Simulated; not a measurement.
# SiC2N4: gradients and densities at the nuclei, part 3 of 4

Aim: the electric field gradients, contact densities and, where there is spin, contact fields at the nuclei of SiC2N4, and how far they depend on positions and on the level of theory. The cell is an entry of the Crystallography Open Database (COD). Planned: a single point, then a relaxation, then r2SCAN, then a check of grid with width.

DFT, PBE, plane-wave PAW, default files, scalar-relativistic, as far as a step names no other. The steps go on from the part before.

**4. Functional r2SCAN at the relaxed positions**

Contents of input.yaml:

```yaml
crystal:
  lattice:
    - [6.1885, 0.0, 0.0]
    - [0.0, 6.1885, 0.0]
    - [0.0, 0.0, 6.1885]
  atoms:
    - { symbol: Si, position: [0.0, 0.0, 0.0] }
    - { symbol: Si, position: [0.5, 0.5, 0.5] }
    - { symbol: C, position: [0.75, 0.75, 0.75] }
    - { symbol: C, position: [0.75, 0.25, 0.25] }
    - { symbol: C, position: [0.25, 0.25, 0.75] }
    - { symbol: C, position: [0.25, 0.75, 0.25] }
    - { symbol: "N", position: [0.8567194647, 0.8567194647, 0.8567194647] }
    - { symbol: "N", position: [0.6432805353, 0.3567194647, 0.3567194647] }
    - { symbol: "N", position: [0.1432805353, 0.1432805353, 0.8567194647] }
    - { symbol: "N", position: [0.3567194647, 0.6432805353, 0.3567194647] }
    - { symbol: "N", position: [0.8567194647, 0.1432805353, 0.1432805353] }
    - { symbol: "N", position: [0.6432805353, 0.6432805353, 0.6432805353] }
    - { symbol: "N", position: [0.1432805353, 0.8567194647, 0.1432805353] }
    - { symbol: "N", position: [0.3567194647, 0.3567194647, 0.6432805353] }
kpoints:
  mp_grid: { grid: [5, 5, 5] }
scf:
  occupations: { method: fermi_dirac, width: 0.02 }
hamiltonian:
  xc: r2scan
  pseudopotentials: { kind: paw }
output:
  forces: true
  stress: true
  populations: true
  efg:
    quadrupole_moments_barn: { "N": 0.02044 }
    contact_densities: true
```

On the command line:

```
dft run input.yaml --threads 1 --pin off --max-ram 2560MiB --backend cpu --events-out ev --progress --plain --runs-dir out
```

Log:

```text
Warning: RAYON_NUM_THREADS=1 ignored (pool sized by the plan → 1); use --threads N
Engine: dft, aarch64-unknown-linux-gnu
Pseudopotentials: kind: paw
Pseudopotential: Si, paw, valence charge 4, recommended cutoff 500 eV (meta_gga), Si.paw
Pseudopotential: C, paw, valence charge 4, recommended cutoff 500 eV (meta_gga), C.paw
Pseudopotential: N, paw, valence charge 5, recommended cutoff 500 eV (meta_gga), N.paw
Functional definition: r2SCAN
  parameter k0 = 0.174
  parameter k1 = 0.065
  parameter a1 = 4.9479
  exchange = r2scan_x(k0 = k0, k1 = k1, a1 = a1)
  correlation = r2scan_c
Crystal: 14 atoms, lattice volume = 237.004 Å³
Basis set: ecut = 500 eV, 6031 PW (Γ), exchange–correlation on 192×192×192 points (64 copies of the dense FFT grid, shifted against one another)
Bands: 46, of which v1, the nominal top of the filled ones, is band 32 counted from 1 (31 counted from 0)
Symmetry: 48 space group operations
Space group: Pn-3m (ITA 224), of the structure as read, at distance tolerance 6.2e-5 Å
k-points: 10 of 125
Non-local potential: Si, projectors of the file, l = 0: 2, l = 1: 2, l = 2: 2
Non-local potential: C, projectors of the file, l = 0: 2, l = 1: 2, l = 2: 1
Non-local potential: N, projectors of the file, l = 0: 2, l = 1: 2, l = 2: 1
PAW form: soft (Blöchl's): semilocal exchange-correlation on the pseudo side does not see the compensation charge
PAW frozen core: Si, regenerated for the run's functional (the file was generated under x = pbe(κ = 0.804, μ = 0.2195149727645171), c = pbe(β = 0.06672455060314922))
PAW frozen core: C, regenerated for the run's functional (the file was generated under x = pbe(κ = 0.804, μ = 0.2195149727645171), c = pbe(β = 0.06672455060314922))
PAW frozen core: N, regenerated for the run's functional (the file was generated under x = pbe(κ = 0.804, μ = 0.2195149727645171), c = pbe(β = 0.06672455060314922))
PAW one-centre angular grid: Si, 302 points (default); XC on 160 Gauss nodes
PAW one-centre angular grid: C, 302 points (default); XC on 239 of its mesh's 2573 points in the sphere
PAW one-centre angular grid: N, 302 points (default); XC on 160 Gauss nodes
Initial density: superposition of atomic densities (neutral atoms: chi_scale 0, normalization atom), corrected by the library's trained network
Initial wavefunctions: pseudopotential atomic-orbital guess
Functional: x = r2scan, c = r2scan; τ floored in thin density (d = 2e-4 eV/Å³)
SCF iter   1: F=—  HF=-5360.835595 eV  |F-HF|=—  |Δ(HF+E_count)|=         —  Δρ=9.29e-3  dr2=1.94e-1  dr2_τ=3.91e0  ethr=1.77e-3  ⟨swp⟩=8.4  Hψ=2538  notcnv=0  defer=12
preconditioner: auto → Resta (q_TF=auto, 2.193 Å⁻¹)  ε∞=2.4  [insulator: Δε(μ)=4.627 eV  Ē_g=16.227 eV  σ=0.020 eV  W_gap=1.00  n_scr=32 (ndim 8)  ℏωp=19.3 eV  f_vac=0.359  D(μ)=0.00/eV (n_scr^D=0)  ε∞_Penn≈2.4]
SCF iter   2: F=—  HF=-5361.048184 eV  |F-HF|=—  |Δ(HF+E_count)|=   2.13e-1  Δρ=3.91e-3  dr2=1.43e-2  dr2_τ=6.78e-3  ethr=3.03e-4  ⟨swp⟩=3.0  Hψ=969  notcnv=0  defer=78
SCF iter   3: F=—  HF=-5361.049869 eV  |F-HF|=—  |Δ(HF+E_count)|=   1.68e-3  Δρ=1.56e-3  dr2=2.57e-3  dr2_τ=3.78e-4  ethr=2.23e-5  ⟨swp⟩=3.0  Hψ=713  notcnv=0  defer=78
SCF iter   4: F=—  HF=-5361.050732 eV  |F-HF|=—  |Δ(HF+E_count)|=   8.62e-4  Δρ=1.82e-4  dr2=5.49e-5  dr2_τ=1.22e-5  ethr=4.01e-6  ⟨swp⟩=2.8  Hψ=742  notcnv=0  defer=78
SCF iter   5: F=—  HF=-5361.050708 eV  |F-HF|=—  |Δ(HF+E_count)|=   2.41e-5  Δρ=5.06e-5  dr2=6.17e-6  dr2_τ=3.38e-7  ethr=8.57e-8  ⟨swp⟩=2.4  Hψ=752  notcnv=0  defer=78
SCF iter   6: F=—  HF=-5361.050721 eV  |F-HF|=—  |Δ(HF+E_count)|=   1.36e-5  Δρ=1.02e-5  dr2=1.59e-7  dr2_τ=1.16e-8  ethr=9.64e-9  ⟨swp⟩=2.0  Hψ=702  notcnv=0  defer=78
SCF iter   7: F=-5361.050722 eV  HF=-5361.050722 eV  |F-HF|=7.45e-9  |Δ(HF+E_count)|=   3.26e-7  Δρ=1.01e-6  dr2=2.88e-9  dr2_τ=1.68e-10  ethr=1.56e-10  ⟨swp⟩=14.2  Hψ=2862  notcnv=0
SCF 1 converged in 7 iterations: F = -5361.050722 eV  dr2 = 2.88e-9
SCF converged after 7 iterations
Free energy (F): -5361.050722 eV
Harris-Foulkes:  -5361.050722 eV  (|F-HF|=7.45e-9)
Internal energy: -5361.050722 eV  (E = F + TS)
E sigma→0 (E₀):  -5361.050722 eV
Fermi energy:    2.722391 eV
--- Per-component energies (eV) ---
  E_band       = -544.459087
  E_kinetic    = 1577.850150
  E_local      = -4949.754070  (includes V_loc(G=0)·N_el)
  E_nonlocal   = 552.388003
  E_hartree    = 1739.072106
  E_xc         = -776.733182
  E_vxc        = -1055.829409  (∫ρ·V_xc dr)
  E_paw        = -2492.884368  (= ΣΔE_a)
  E_vpaw       = -212.343398  (= ΣTr[D̂ρ^β])
  E_aug_tail   = 0.000207  (compensation charges beyond the density's cutoff)
  E_vtau       = 65.084580  (kinetic-family band-sum trace: ∫τ·v_τ [+ j·A + Jᵃ·Aᵃ] dr)
  E_ewald      = -1010.501090
  E_core_change = -0.488478  (= ΣΔE_core)
  E_smearing   = -0.000000  (= −TS)
  E_closure    = -0.000000  (closes the sum)
  Σ components = -5361.050722   (vs F -5361.050722, Δ=0.00e0)
--- Forces (eV/Å), atoms counted from 1 ---
  atom   1  Si     0.00000000    -0.00000000     0.00000000
  atom   2  Si    -0.00000000    -0.00000000     0.00000000
  atom   3  C      0.00000000     0.00000000    -0.00000000
  atom   4  C      0.00000000    -0.00000000    -0.00000000
  atom   5  C      0.00000000    -0.00000000     0.00000000
  atom   6  C      0.00000000    -0.00000000     0.00000000
  atom   7  N     -0.28317988    -0.28317988    -0.28317988
  atom   8  N      0.28317988    -0.28317988    -0.28317988
  atom   9  N      0.28317988     0.28317988    -0.28317988
  atom  10  N     -0.28317988     0.28317988    -0.28317988
  atom  11  N     -0.28317988     0.28317988     0.28317988
  atom  12  N      0.28317988     0.28317988     0.28317988
  atom  13  N      0.28317988    -0.28317988     0.28317988
  atom  14  N     -0.28317988    -0.28317988     0.28317988
  max |Σ_I F_I| component: 3.33e-16 eV/Å
--- Stress (GPa, compression-positive) ---
       35.101641       0.000000      -0.000000
        0.000000      35.101641       0.000000
        0.000000       0.000000      35.101641
  P = ⅓ Tr σ = 35.1016 GPa (351.016 kbar)
--- PAW observables at the nuclei: V_zz in 10²¹ V/m², potentials from the cell's mean, atoms counted from 1 ---
  atom   1  Si V_zz =    +0.000000   η = 0.0000   by run symmetry: forbidden
            electrostatic potential = -1353.311295 V   contact ρ = 12781.586535 e/Å³
  atom   2  Si V_zz =    +0.000000   η = 0.0000   by run symmetry: forbidden
            electrostatic potential = -1353.311295 V   contact ρ = 12781.586535 e/Å³
  atom   3  C  V_zz =    -3.900071   η = 0.0000   by run symmetry: allowed
            electrostatic potential = -406.872754 V   contact ρ = 867.524014 e/Å³
  atom   4  C  V_zz =    -3.900071   η = 0.0000   by run symmetry: allowed
            electrostatic potential = -406.872754 V   contact ρ = 867.524014 e/Å³
  atom   5  C  V_zz =    -3.900071   η = 0.0000   by run symmetry: allowed
            electrostatic potential = -406.872754 V   contact ρ = 867.524014 e/Å³
  atom   6  C  V_zz =    -3.900071   η = 0.0000   by run symmetry: allowed
            electrostatic potential = -406.872754 V   contact ρ = 867.524014 e/Å³
  atom   7  N  V_zz =    +2.269326   η = 0.0000   by run symmetry: allowed   C_q = +1.1216 MHz
            electrostatic potential = -508.325776 V   contact ρ = 1409.121571 e/Å³
  atom   8  N  V_zz =    +2.269326   η = 0.0000   by run symmetry: allowed   C_q = +1.1216 MHz
            electrostatic potential = -508.325776 V   contact ρ = 1409.121571 e/Å³
  atom   9  N  V_zz =    +2.269326   η = 0.0000   by run symmetry: allowed   C_q = +1.1216 MHz
            electrostatic potential = -508.325776 V   contact ρ = 1409.121571 e/Å³
  atom  10  N  V_zz =    +2.269326   η = 0.0000   by run symmetry: allowed   C_q = +1.1216 MHz
            electrostatic potential = -508.325776 V   contact ρ = 1409.121571 e/Å³
  atom  11  N  V_zz =    +2.269326   η = 0.0000   by run symmetry: allowed   C_q = +1.1216 MHz
            electrostatic potential = -508.325776 V   contact ρ = 1409.121571 e/Å³
  atom  12  N  V_zz =    +2.269326   η = 0.0000   by run symmetry: allowed   C_q = +1.1216 MHz
            electrostatic potential = -508.325776 V   contact ρ = 1409.121571 e/Å³
  atom  13  N  V_zz =    +2.269326   η = 0.0000   by run symmetry: allowed   C_q = +1.1216 MHz
            electrostatic potential = -508.325776 V   contact ρ = 1409.121571 e/Å³
  atom  14  N  V_zz =    +2.269326   η = 0.0000   by run symmetry: allowed   C_q = +1.1216 MHz
            electrostatic potential = -508.325776 V   contact ρ = 1409.121571 e/Å³
--- Band table (eV; the first three rows and the last of 10) ---
  k-point 0: bands = ["-20.0542", "-19.4382", "-19.4382", "-19.4382", "-18.5408", "-17.4744", "-17.4744", "-17.4744", "-12.5454", "-11.2395", "-8.7350", "-8.7350", "-8.7350", "-7.9267", "-7.9267", "-7.9267", "-5.6378", "-5.6378", "-5.0800", "-5.0800", "-5.0800", "-4.6943", "-4.6943", "-4.6943", "-1.9057", "-1.9057", "-1.9057", "-1.8153", "-1.8153", "0.3824", "0.3824", "0.3824", "5.0186", "5.8183", "5.8183", "5.8183", "6.7132", "6.7132", "8.7904", "8.7904", "8.7904", "9.3503", "9.3503", "9.6018", "9.6018", "9.6018"]
  k-point 1: bands = ["-20.0152", "-19.5396", "-19.4381", "-19.4381", "-18.4027", "-17.5641", "-17.4744", "-17.4744", "-12.4324", "-11.3893", "-8.7529", "-8.7529", "-8.6236", "-7.9821", "-7.8979", "-7.8979", "-5.5946", "-5.5710", "-5.1441", "-5.0810", "-5.0810", "-4.8231", "-4.7466", "-4.7466", "-1.8840", "-1.8090", "-1.7390", "-1.7390", "-1.5943", "0.1550", "0.1958", "0.1958", "5.2225", "5.8842", "6.0539", "6.0539", "6.5756", "7.0008", "7.9331", "8.8213", "8.8213", "9.3041", "9.3705", "9.3705", "9.4310", "9.7964"]
  k-point 2: bands = ["-19.9026", "-19.7309", "-19.4378", "-19.4378", "-18.1099", "-17.8005", "-17.4746", "-17.4746", "-12.1326", "-11.7416", "-8.7798", "-8.7798", "-8.3804", "-8.1421", "-7.8530", "-7.8530", "-5.4718", "-5.3807", "-5.3002", "-5.1032", "-5.0822", "-5.0822", "-4.8271", "-4.8271", "-1.8389", "-1.8092", "-1.3969", "-1.3969", "-1.0528", "-0.4004", "-0.1767", "-0.1767", "5.7680", "6.1251", "6.2531", "6.5278", "6.5278", "6.8501", "7.7182", "8.5178", "8.5178", "8.5803", "9.3401", "9.3401", "9.6738", "10.0692"]
  k-point 9: bands = ["-20.0018", "-19.5223", "-19.4461", "-19.4461", "-18.4441", "-17.5389", "-17.4739", "-17.4739", "-12.4594", "-11.3519", "-8.7405", "-8.7405", "-8.6656", "-7.9677", "-7.9413", "-7.9413", "-5.3827", "-5.3827", "-5.3081", "-5.2891", "-5.2891", "-4.7106", "-4.7106", "-4.6270", "-1.8200", "-1.8200", "-1.7749", "-1.6057", "-1.6057", "0.1214", "0.1214", "0.3501", "5.6312", "5.8516", "5.8516", "6.8510", "6.8510", "7.1170", "7.6697", "7.6697", "8.3491", "8.5478", "8.5478", "9.2532", "9.2532", "9.4646"]
--- Löwdin populations: 14 sites ---
  site symbol       q [e]
     0     Si      2.2607
     1     Si      2.2607
     2      C      3.4958
     3      C      3.4958
     4      C      3.4958
     5      C      3.4958
     6      N      5.5568
     7      N      5.5568
     8      N      5.5568
     9      N      5.5568
    10      N      5.5568
    11      N      5.5568
    12      N      5.5568
    13      N      5.5568
  spilling = 0.016267 (of n_electrons = 64.000000)
```

Wall time 19 s (1 thread of Arm Neoverse V2, shared host); peak memory 0.96 GiB.

State: gap on the mesh 4.64 eV, largest force 0.490 eV/Å, pressure 35.1 GPa.

Against step 3 (V_zz in 10²¹ V/m²):

```csv
site,atoms,"V_zz, PBE relaxed","V_zz, r2SCAN","η, PBE relaxed","η, r2SCAN"
Si,"1, 2",0.00,0.00,–,–
C,"3, 4, 5, …",-3.39,-3.90,0.00,0.00
N,"7, 8, 9, …",2.20,2.27,0.00,0.00
```

The sizes of the gradients above 0.15 moved by 15 % at C (-3.39 to -3.90). The cutoff follows the datasets, from 420 to 500 eV.

[end of part 3 of 4]
